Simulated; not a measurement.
# CHGeN (triplet): correlated methods under varied settings at a displaced geometry (v1)

Aim: run CHGeN (triplet) at one geometry under a spread of methods and options, and see what each costs and gives.

Program: an electronic-structure code, Gaussian basis. Level of theory: the settings change from run to run. These are calculated values, not measurements.

23 further runs of the same task are left out: 8 that didn't finish, 15 set aside as unsound or not needed.

### Step 1. The geometry

The geometry is a PBE0/def2-TZVP stationary point (not a proven minimum) with its atoms shifted at random (size 0.040 Å). No spin-orbit coupling is included. The filled d shell of Ge may be among the frozen orbitals whatever the setting's name suggests; the logs give the count.

4 atoms, charge 0, spin multiplicity 3.

Atoms are counted from 1 here; the program's logs count them from 0.

Bond lengths: C1–N2 1.210 Å, C1–Ge3 2.187 Å, N2–Ge3 2.267 Å, N2–H4 1.003 Å. Angles: N2–C1–Ge3 77.9°, C1–N2–Ge3 70.6°, C1–N2–H4 135.1°, Ge3–N2–H4 154.2°, C1–Ge3–N2 31.5°.

### Step 2. BCCD on ROHF/cc-pVDZ

in.yaml

```yaml
crystal:
  periodic: [false, false, false]
  atoms:
    - {symbol: C, position_ang: [-0.033671, -0.813990, 1.419766]}
    - {symbol: N, position_ang: [-0.034504, 0.372932, 1.655102]}
    - {symbol: Ge, position_ang: [0.013460, 0.049753, -0.588387]}
    - {symbol: H, position_ang: [-0.089317, 0.931596, 2.485834]}
basis:
  gaussian: {orbitals: cc-pVDZ}
magnetization: {spin_polarized: false, initial_magnetization: 2}
correlation: {method: bccd, electrons: outside_noble_gas}
```

Run with:

```
$ dft run in.yaml --threads 1 --pin off --events-out ev --progress --plain --max-ram 2393MiB
```

The log of the run, cut to the lines that bear on the results:

```text
Functional definition: HF
  name "HF"
  cite "Fock, Z. Phys. 61, 126 (1930) doi:10.1007/BF01340294"
  parent pbe
[...]
643 factors; integrals over basis functions are off by at most 1.3e-3 eV
[...]
mean field -58997.71894023 eV, -2168.1261809634 hartree, gradient 5.6e-6 eV, S^2 2.000000; 9 other end points of the search recorded, 0 dependent functions left out
[...]
determinant -58997.71894023 eV, -2168.1261809634 hartree, with singles and doubles -59007.63318104 eV, -2168.4905225929 hartree
determinant -58996.30478675 eV, -2168.0742117814 hartree, with singles and doubles -59006.12771735 eV, -2168.4351978229 hartree
determinant -58995.06730332 eV, -2168.0287351040 hartree, with singles and doubles -59005.11220820 eV, -2168.3978785500 hartree
determinant -58994.44750523 eV, -2168.0059579445 hartree, with singles and doubles -59004.19198477 eV, -2168.3640609626 hartree
determinant -58994.28236412 eV, -2167.9998891206 hartree, with singles and doubles -59004.31027592 eV, -2168.3684080820 hartree
16 core orbitals not correlated: weight in the atoms' cores, before any rotation towards them, 0.999 or more for the frozen orbitals, at most 0.001 for the correlated occupied ones
reference -58997.71894023 eV, -2168.1261809634 hartree; 8, 6 occupied and 36, 38 virtual orbitals, 643 factors
second order -9.12889743 eV of doubles, -0.11366319 eV of singles
cycle   1  -9.88531256 eV  change    2.9e-2 eV  update   1.5e-2
[...]
cycle  11  -9.88991238 eV  change   -7.3e-6 eV  update   1.2e-5
Total energy: -59007.60885261 eV, -2168.4896285396 hartree
```

Run time: 9 s. Hardware: 1 thread of Arm Neoverse V2, shared host.

From the report: correlation -9.8899 eV; largest double amplitude 0.08.

### Step 3. HF/STO-3G

Changes to in.yaml since step 2:

```diff
@@ -8,4 +8,6 @@
 basis:
-  gaussian: {orbitals: cc-pVDZ}
+  gaussian: {orbitals: STO-3G}
 magnetization: {spin_polarized: false, initial_magnetization: 2}
-correlation: {method: bccd, electrons: outside_noble_gas}
+hamiltonian: {xc: hf}
+accuracy: high
+output: {orbitals: {seedname: orbitals}}
```

Launched as before.

The log of the run:

```text
Functional definition: HF
  name "HF"
  cite "Fock, Z. Phys. 61, 126 (1930) doi:10.1007/BF01340294"
  parent pbe
  exchange = exact_x
  correlation = 0
436 factors; integrals over basis functions are off by at most 4.7e-9 eV
mean field evaluation 1: about -58321.2365 eV, gradient 6.5e0 eV
mean field evaluation 2: about -58321.3145 eV, gradient 6.4e0 eV
mean field evaluation 4: about -58321.6676 eV, gradient 7.5e-1 eV
mean field evaluation 8: about -58321.6838 eV, gradient 5.8e-2 eV
mean field evaluation 16: about -58241.3351 eV, gradient 8.9e1 eV
mean field -58321.68366426 eV, -2143.2823428043 hartree, gradient 2.1e-8 eV, S^2 2.000000; 1 other end points of the search recorded, 0 dependent functions left out
reference -58321.68366426 eV, -2143.2823428043 hartree; 24, 22 occupied and 5, 7 virtual orbitals, 436 factors
Total energy: -58321.68366426 eV, -2143.2823428043 hartree
```

Run time: 0.3 s. Hardware: 1 thread of Arm Neoverse V2, shared host.

### Step 4. MP2 on ROHF/cc-pVDZ

Changes to in.yaml since step 3:

```diff
@@ -8,6 +8,6 @@
 basis:
-  gaussian: {orbitals: STO-3G}
+  gaussian: {orbitals: cc-pVDZ}
 magnetization: {spin_polarized: false, initial_magnetization: 2}
-hamiltonian: {xc: hf}
+correlation: {method: mp2, electrons: outside_noble_gas}
 accuracy: high
-output: {orbitals: {seedname: orbitals}}
+output: {forces: true}
```

Launched as before.

The log of the run, cut to the lines that bear on the results:

```text
Functional definition: HF
  name "HF"
  cite "Fock, Z. Phys. 61, 126 (1930) doi:10.1007/BF01340294"
  parent pbe
[...]
1280 factors; integrals over basis functions are off by at most 4.4e-9 eV
[...]
mean field -58997.71904592 eV, -2168.1261848473 hartree, gradient 7.1e-8 eV, S^2 2.000000; 5 other end points of the search recorded, 0 dependent functions left out
16 core orbitals not correlated: weight in the atoms' cores, before any rotation towards them, 0.999 or more for the frozen orbitals, at most 0.001 for the correlated occupied ones
reference -58997.71904592 eV, -2168.1261848473 hartree; 8, 6 occupied and 36, 38 virtual orbitals, 1280 factors
second order -9.12890602 eV of doubles, -0.11366349 eV of singles
[...]
Total energy: -59006.96161543 eV, -2168.4658430118 hartree
Atom 0 at    -0.033671    -0.813990     1.419766 Å, force     0.018449    -2.743209    -0.409533 eV/Å
Atom 1 at    -0.034504     0.372932     1.655102 Å, force    -0.018472     1.895099     0.119509 eV/Å
Atom 2 at     0.013460     0.049753    -0.588387 Å, force     0.016094     0.123520    -0.365476 eV/Å
Atom 3 at    -0.089317     0.931596     2.485834 Å, force    -0.016072     0.724591     0.655499 eV/Å
Dipole moment:    -0.020448     0.356203     0.392187 e Å
```

Run time: 7 s. Hardware: 1 thread of Arm Neoverse V2, shared host.

### Step 5. HF/cc-pVDZ

Changes to in.yaml since step 4:

```diff
@@ -10,4 +10,3 @@
 magnetization: {spin_polarized: false, initial_magnetization: 2}
-correlation: {method: mp2, electrons: outside_noble_gas}
-accuracy: high
-output: {forces: true}
+hamiltonian: {xc: hf}
+output: {orbitals: {seedname: orbitals}}
```

Launched as before.

The log of the run:

```text
Functional definition: HF
  name "HF"
  cite "Fock, Z. Phys. 61, 126 (1930) doi:10.1007/BF01340294"
  parent pbe
  exchange = exact_x
  correlation = 0
643 factors; integrals over basis functions are off by at most 1.3e-3 eV
mean field evaluation 1: about -58995.8875 eV, gradient 2.1e1 eV
mean field evaluation 2: about -58995.8901 eV, gradient 2.1e1 eV
mean field evaluation 4: about -58997.6633 eV, gradient 2.6e0 eV
mean field evaluation 8: about -58997.7182 eV, gradient 1.4e-1 eV
mean field evaluation 16: about -58989.2237 eV, gradient 1.9e1 eV
mean field evaluation 32: about -58995.7973 eV, gradient 9.0e0 eV
mean field evaluation 64: about -58996.3609 eV, gradient 1.4e0 eV
mean field evaluation 96: about -58997.7181 eV, gradient 1.5e-1 eV
mean field -58997.71894023 eV, -2168.1261809634 hartree, gradient 1.5e-5 eV, S^2 2.000000; 2 other end points of the search recorded, 0 dependent functions left out
reference -58997.71894023 eV, -2168.1261809634 hartree; 24, 22 occupied and 36, 38 virtual orbitals, 643 factors
Total energy: -58997.71894023 eV, -2168.1261809634 hartree
```

It took 1.7 s on 1 thread of Arm Neoverse V2, shared host.

### Step 6. CCSD on UHF/cc-pVDZ

Changes to in.yaml since step 5:

```diff
@@ -9,4 +9,4 @@
   gaussian: {orbitals: cc-pVDZ}
-magnetization: {spin_polarized: false, initial_magnetization: 2}
-hamiltonian: {xc: hf}
-output: {orbitals: {seedname: orbitals}}
+magnetization: {spin_polarized: true, initial_magnetization: 2}
+correlation: {method: ccsd, electrons: valence}
+scf: {lower_state_search: off}
```

Launched as before.

The log of the run, cut to the lines that bear on the results:

```text
Functional definition: HF
  name "HF"
  cite "Fock, Z. Phys. 61, 126 (1930) doi:10.1007/BF01340294"
  parent pbe
[...]
643 factors; integrals over basis functions are off by at most 1.3e-3 eV
[...]
mean field -58997.98164937 eV, -2168.1358353462 hartree, gradient 3.2e-6 eV, S^2 2.063663; 0 other end points of the search recorded, 0 dependent functions left out
11 core orbitals not correlated: weight in the atoms' cores, before any rotation towards them, 1.000 or more for the frozen orbitals, at most 0.000 for the correlated occupied ones
reference -58997.98164937 eV, -2168.1358353462 hartree; 13, 11 occupied and 36, 38 virtual orbitals, 643 factors
second order -9.36031192 eV of doubles, -0.00000000 eV of singles
cycle   1  -9.60156133 eV  change   -2.4e-1 eV  update   1.0e-1
[...]
cycle  13  -10.11822317 eV  change   -1.0e-5 eV  update   1.2e-5
Total energy: -59008.09987254 eV, -2168.5076731894 hartree
Checks for a lower state left out: stability, starts, cluster_reference, orbital_swaps, neighbouring_geometries, increment
```

It took 3.8 s on 1 thread of Arm Neoverse V2, shared host.

From the report: ⟨S²⟩ of the determinant 2.064 (pure triplet: 2.00); correlation -10.1182 eV; T1 0.022; largest double amplitude 0.08.

### Step 7. CISD/6-31G

in.yaml

```yaml
crystal:
  periodic: [false, false, false]
  atoms:
    - {symbol: C, position_ang: [-0.033671, -0.813990, 1.419766]}
    - {symbol: N, position_ang: [-0.034504, 0.372932, 1.655102]}
    - {symbol: Ge, position_ang: [0.013460, 0.049753, -0.588387]}
    - {symbol: H, position_ang: [-0.089317, 0.931596, 2.485834]}
basis:
  gaussian: {orbitals: 6-31G, point_charges: [{charge: -1.00, position_ang: [4.265, -0.445, 0.473]}]}
magnetization: {spin_polarized: false, initial_magnetization: 2}
correlation: {active_space: {ras: {orbitals: [11, 2, 25], electrons: 24, max_holes: 2, max_particles: 2}, fixed_orbitals: true}}
output: {forces: true}
```

Launched as before.

The log of the run, cut to the lines that bear on the results:

```text
Functional definition: HF
  name "HF"
  cite "Fock, Z. Phys. 61, 126 (1930) doi:10.1007/BF01340294"
  parent pbe
[...]
541 factors; integrals over basis functions are off by at most 5.5e-4 eV
[...]
mean field -58988.04315985 eV, -2167.7706025928 hartree, gradient 2.8e-6 eV, S^2 2.000000; 7 other end points of the search recorded, 0 dependent functions left out
reference -58988.04315985 eV, -2167.7706025928 hartree; 24, 22 occupied and 25, 27 virtual orbitals, 541 factors
state -58997.47008951 eV, -2168.1170358678 hartree
[...]
Total energy: -58997.47008951 eV, -2168.1170358678 hartree
Atom 0 at    -0.033671    -0.813990     1.419766 Å, force     0.063505    -3.308851    -0.347851 eV/Å
Atom 1 at    -0.034504     0.372932     1.655102 Å, force    -0.312729     2.654898     0.759023 eV/Å
Atom 2 at     0.013460     0.049753    -0.588387 Å, force     0.021880     0.219579    -0.551210 eV/Å
Atom 3 at    -0.089317     0.931596     2.485834 Å, force     0.239940     0.416475     0.097646 eV/Å
Dipole moment:     0.210766     0.252073     0.368669 e Å
```

Run time: 27 s. Hardware: 1 thread of Arm Neoverse V2, shared host.

From the report: 637,794 determinants.

### Step 8. CCSD(T) on UHF/cc-pVDZ

in.yaml

```yaml
crystal:
  periodic: [false, false, false]
  atoms:
    - {symbol: C, position_ang: [-0.033671, -0.813990, 1.419766]}
    - {symbol: N, position_ang: [-0.034504, 0.372932, 1.655102]}
    - {symbol: Ge, position_ang: [0.013460, 0.049753, -0.588387]}
    - {symbol: H, position_ang: [-0.089317, 0.931596, 2.485834]}
basis:
  gaussian: {orbitals: cc-pVDZ}
magnetization: {spin_polarized: true, initial_magnetization: 2}
correlation: {method: ccsd_t, electrons: valence}
```

The command is unchanged.

The log of the run, cut to the lines that bear on the results:

```text
Functional definition: HF
  name "HF"
  cite "Fock, Z. Phys. 61, 126 (1930) doi:10.1007/BF01340294"
  parent pbe
[...]
643 factors; integrals over basis functions are off by at most 1.3e-3 eV
[...]
mean field -58997.98164937 eV, -2168.1358353462 hartree, gradient 3.2e-6 eV, S^2 2.063663; 7 other end points of the search recorded, 0 dependent functions left out
determinant -58997.98164937 eV, -2168.1358353462 hartree, with singles and doubles -59008.09806635 eV, -2168.5076068129 hartree
determinant -58996.56352676 eV, -2168.0837203016 hartree, with singles and doubles -59006.59134857 eV, -2168.4522359560 hartree
determinant -58995.35626263 eV, -2168.0393541630 hartree, with singles and doubles -59005.55083735 eV, -2168.4139978737 hartree
determinant -58994.73181904 eV, -2168.0164062841 hartree, with singles and doubles -59004.60952220 eV, -2168.3794051800 hartree
11 core orbitals not correlated: weight in the atoms' cores, before any rotation towards them, 1.000 or more for the frozen orbitals, at most 0.000 for the correlated occupied ones
reference -58997.98164937 eV, -2168.1358353462 hartree; 13, 11 occupied and 36, 38 virtual orbitals, 643 factors
second order -9.36031192 eV of doubles, -0.00000000 eV of singles
cycle   1  -10.11630909 eV  change    1.1e-4 eV  update   2.8e-3
[...]
cycle   8  -10.11820708 eV  change    2.1e-5 eV  update   1.4e-5
perturbative correction -0.44958806 eV, -0.0165220566 hartree
Total energy: -59008.54944451 eV, -2168.5241946544 hartree
```

Wall time 14 s (1 thread of Arm Neoverse V2, shared host).

From the report: ⟨S²⟩ of the determinant 2.064 (pure triplet: 2.00); correlation -10.5678 eV; T1 0.022; largest double amplitude 0.08.

### Step 9. CCSD(T) on UHF/6-31G*

Changes to in.yaml since step 8:

```diff
@@ -8,4 +8,5 @@
 basis:
-  gaussian: {orbitals: cc-pVDZ}
+  gaussian: {orbitals: "6-31G*"}
 magnetization: {spin_polarized: true, initial_magnetization: 2}
-correlation: {method: ccsd_t, electrons: valence}
+correlation: {method: ccsd_t, electrons: outside_noble_gas}
+output: {forces: true}
```

Launched as before.

The log of the run, cut to the lines that bear on the results:

```text
Functional definition: HF
  name "HF"
  cite "Fock, Z. Phys. 61, 126 (1930) doi:10.1007/BF01340294"
  parent pbe
[...]
624 factors; integrals over basis functions are off by at most 8.0e-4 eV
[...]
mean field -58990.75091036 eV, -2167.8701105886 hartree, gradient 1.5e-6 eV, S^2 2.063860; 7 other end points of the search recorded, 0 dependent functions left out
determinant -58990.75091036 eV, -2167.8701105886 hartree, with singles and doubles -59000.34012159 eV, -2168.2225076015 hartree
determinant -58989.34444510 eV, -2167.8184239438 hartree, with singles and doubles -58998.84941532 eV, -2168.1677251567 hartree
determinant -58988.14430071 eV, -2167.7743194509 hartree, with singles and doubles -58997.82253817 eV, -2168.1299881172 hartree
determinant -58987.46729973 eV, -2167.7494401238 hartree, with singles and doubles -58996.79908227 eV, -2168.0923768069 hartree
16 core orbitals not correlated: weight in the atoms' cores, before any rotation towards them, 0.999 or more for the frozen orbitals, at most 0.001 for the correlated occupied ones
reference -58990.75091036 eV, -2167.8701105886 hartree; 8, 6 occupied and 43, 45 virtual orbitals, 624 factors
second order -8.85193670 eV of doubles, -0.00000000 eV of singles
cycle   1  -9.58923362 eV  change   -2.2e-5 eV  update   2.9e-3
[...]
cycle  13  -9.59119639 eV  change   -4.5e-7 eV  update   6.5e-7
perturbative correction -0.41999763 eV, -0.0154346283 hartree
[...]
Total energy: -59000.76210438 eV, -2168.2380151831 hartree
Atom 0 at    -0.033671    -0.813990     1.419766 Å, force     0.015113    -2.636840    -0.299121 eV/Å
Atom 1 at    -0.034504     0.372932     1.655102 Å, force    -0.021499     1.839013     0.282325 eV/Å
Atom 2 at     0.013460     0.049753    -0.588387 Å, force     0.019253     0.141862    -0.547480 eV/Å
Atom 3 at    -0.089317     0.931596     2.485834 Å, force    -0.012866     0.655966     0.564275 eV/Å
Dipole moment:    -0.022359     0.290842     0.433775 e Å
```

It took 18 s on 1 thread of Arm Neoverse V2, shared host.

From the report: ⟨S²⟩ of the determinant 2.064 (pure triplet: 2.00); correlation -10.0112 eV; T1 0.029; largest double amplitude 0.08.

### Step 10. CCSD(T) on UHF/cc-pVDZ

Changes to in.yaml since step 9:

```diff
@@ -8,5 +8,5 @@
 basis:
-  gaussian: {orbitals: "6-31G*"}
+  gaussian: {orbitals: cc-pVDZ}
 magnetization: {spin_polarized: true, initial_magnetization: 2}
-correlation: {method: ccsd_t, electrons: outside_noble_gas}
+correlation: {method: ccsd_t, electrons: valence, diis_vectors: 2}
 output: {forces: true}
```

The command is unchanged.

The log of the run, cut to the lines that bear on the results:

```text
Functional definition: HF
  name "HF"
  cite "Fock, Z. Phys. 61, 126 (1930) doi:10.1007/BF01340294"
  parent pbe
[...]
643 factors; integrals over basis functions are off by at most 1.3e-3 eV
[...]
mean field -58997.98164937 eV, -2168.1358353462 hartree, gradient 3.2e-6 eV, S^2 2.063663; 7 other end points of the search recorded, 0 dependent functions left out
determinant -58997.98164937 eV, -2168.1358353462 hartree, with singles and doubles -59008.09806635 eV, -2168.5076068129 hartree
determinant -58996.56352676 eV, -2168.0837203016 hartree, with singles and doubles -59006.59134857 eV, -2168.4522359560 hartree
determinant -58995.35626263 eV, -2168.0393541630 hartree, with singles and doubles -59005.55083735 eV, -2168.4139978737 hartree
determinant -58994.73181904 eV, -2168.0164062841 hartree, with singles and doubles -59004.60952220 eV, -2168.3794051800 hartree
11 core orbitals not correlated: weight in the atoms' cores, before any rotation towards them, 1.000 or more for the frozen orbitals, at most 0.000 for the correlated occupied ones
reference -58997.98164937 eV, -2168.1358353462 hartree; 13, 11 occupied and 36, 38 virtual orbitals, 643 factors
second order -9.36031192 eV of doubles, -0.00000000 eV of singles
cycle   1  -10.11630909 eV  change    1.1e-4 eV  update   2.8e-3
[...]
cycle  19  -10.11821160 eV  change   -6.5e-7 eV  update   7.5e-7
perturbative correction -0.44958711 eV, -0.0165220215 hartree
[...]
Total energy: -59008.54944808 eV, -2168.5241947855 hartree
Atom 0 at    -0.033671    -0.813990     1.419766 Å, force     0.010946    -3.051069    -0.314041 eV/Å
Atom 1 at    -0.034504     0.372932     1.655102 Å, force    -0.008272     2.253597     0.103118 eV/Å
Atom 2 at     0.013460     0.049753    -0.588387 Å, force     0.018454     0.150753    -0.483632 eV/Å
Atom 3 at    -0.089317     0.931596     2.485834 Å, force    -0.021128     0.646719     0.694555 eV/Å
Dipole moment:    -0.020232     0.333035     0.384331 e Å
```

Run time: 31 s. Hardware: 1 thread of Arm Neoverse V2, shared host.

From the report: ⟨S²⟩ of the determinant 2.064 (pure triplet: 2.00); correlation -10.5678 eV; T1 0.022; largest double amplitude 0.08.

### Step 11. The runs in one table

Where basis and cores are those of an earlier UCCSDT(Q)/cc-pVDZ run (-59008.1382 eV), and the state is the same kind, the miss against it is given.

```csv
level,correlated,functions,energy (eV),from UCCSDT(Q) (meV),time
BCCD on ROHF/cc-pVDZ,outside noble gas,60,-59007.6089,529.3,9 s
HF/STO-3G,,29,-58321.6837,,0.3 s
MP2 on ROHF/cc-pVDZ,outside noble gas,60,-59006.9616,1176.6,7 s
HF/cc-pVDZ,,60,-58997.7189,10419.3,1.7 s
CCSD on UHF/cc-pVDZ,valence,60,-59008.0999,,3.8 s
CISD/6-31G (beside a point charge),valence,49,-58997.4701,,27 s
CCSD(T) on UHF/cc-pVDZ,valence,60,-59008.5494,,14 s
CCSD(T) on UHF/6-31G*,outside noble gas,67,-59000.7621,,18 s
CCSD(T) on UHF/cc-pVDZ,valence,60,-59008.5494,,31 s
```

### Step 12. Summary of results

| quantity | value |
| --- | --- |
| runs | 9 |
| quickest | HF/STO-3G, 0.3 s |
| slowest | CCSD(T) on UHF/cc-pVDZ, 31 s |

Total energies in different bases, with other cores or another treatment of relativity can't be set against each other. CCSD(T) on UHF/cc-pVDZ took 103 times as long as HF/STO-3G; the jobs differ in more than the method. Among the correlated runs with a miss given, it spans +529 to +1177 meV. Hartree-Fock, CASSCF and CASCI lack dynamic correlation by design.
